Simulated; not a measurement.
# ZnO2: the cost of one run

Program: an electronic-structure code. Level of theory: DFT r2SCAN, scalar-relativistic, plane waves, PAW. These are calculated values, not measurements.

### 1 Starting point

Symmetry: P2_12_12_1, No. 19, orthorhombic system. Conventional cell: a = 3.201 Å, b = 3.923 Å, c = 9.994 Å, α = 90.00°, β = 90.00°, γ = 90.00°. Zn (site symmetry 1) is surrounded by 6 O at 2.11 to 2.15 Å. O (site symmetry 1) is surrounded by 1 O at 1.50 Å and 3 Zn at 2.11 to 2.14 Å. Around O (site symmetry 1) lie 1 O at 1.50 Å and 3 Zn at 2.12 to 2.15 Å.

Coordinates:

```
Zn O
1.0
     3.20140    0.00000    0.00000
     0.00000    3.92274    0.00000
     0.00000    0.00000    9.99382
Zn O
4 8
Direct
  0.75927 0.57248 0.12754
  0.24073 0.07248 0.37246
  0.25927 0.92752 0.87246
  0.74073 0.42752 0.62754
  0.25816 0.23793 0.16808
  0.74184 0.73793 0.33192
  0.75816 0.26207 0.83192
  0.24184 0.76207 0.66808
  0.75828 0.57925 0.91526
  0.24172 0.07926 0.58474
  0.25827 0.92075 0.08474
  0.74172 0.42074 0.41526
```

Source of the structure: the Materials Project (structure only).

(A quick probe on a coarse mesh, which set the mesh and smearing, is not shown.)

### 3 Relaxing cell and atoms

Contents of input.yaml:

```yaml
crystal:
  lattice:
    - [3.201396, 0.0, 0.0]
    - [0.0, 3.92274, 0.0]
    - [0.0, 0.0, 9.99382]
  atoms:
    - { symbol: Zn, position: [0.759268, 0.572476, 0.127539] }
    - { symbol: Zn, position: [0.240732, 0.072476, 0.372461] }
    - { symbol: Zn, position: [0.259268, 0.927524, 0.872461] }
    - { symbol: Zn, position: [0.740732, 0.427524, 0.627539] }
    - { symbol: O, position: [0.258163, 0.237927, 0.168083] }
    - { symbol: O, position: [0.741837, 0.737927, 0.331917] }
    - { symbol: O, position: [0.758163, 0.262073, 0.831917] }
    - { symbol: O, position: [0.241837, 0.762073, 0.668083] }
    - { symbol: O, position: [0.758275, 0.579255, 0.915259] }
    - { symbol: O, position: [0.241725, 0.079255, 0.584741] }
    - { symbol: O, position: [0.258275, 0.920745, 0.084741] }
    - { symbol: O, position: [0.741725, 0.420745, 0.415259] }
basis:
  ecutwfc: 500
kpoints:
  mp_grid: { grid: [8, 8, 4] }
hamiltonian:
  xc: r2scan
scf:
  occupations: { method: gaussian, width: 0.02 }
output:
  forces: true
  stress: true
  eigenvalues: true
relax:
  adjacent_minimum: "off"
  f_tol: 0.005
  max_steps: 80
  cell: { stress_tol: 0.05 }
```

Run with:

```sh
dft run input.yaml --threads 2 --pin off --max-ram 5120MiB --backend cpu --events-out ev --progress --plain --runs-dir out
```

**Question.** How long does this run take on 2 threads of Intel Xeon Platinum 8259CL at 2.50GHz (Skylake/Cascade Lake), shared host, and how much memory does it need?

About 6.3 min, with a peak of 1 GiB.
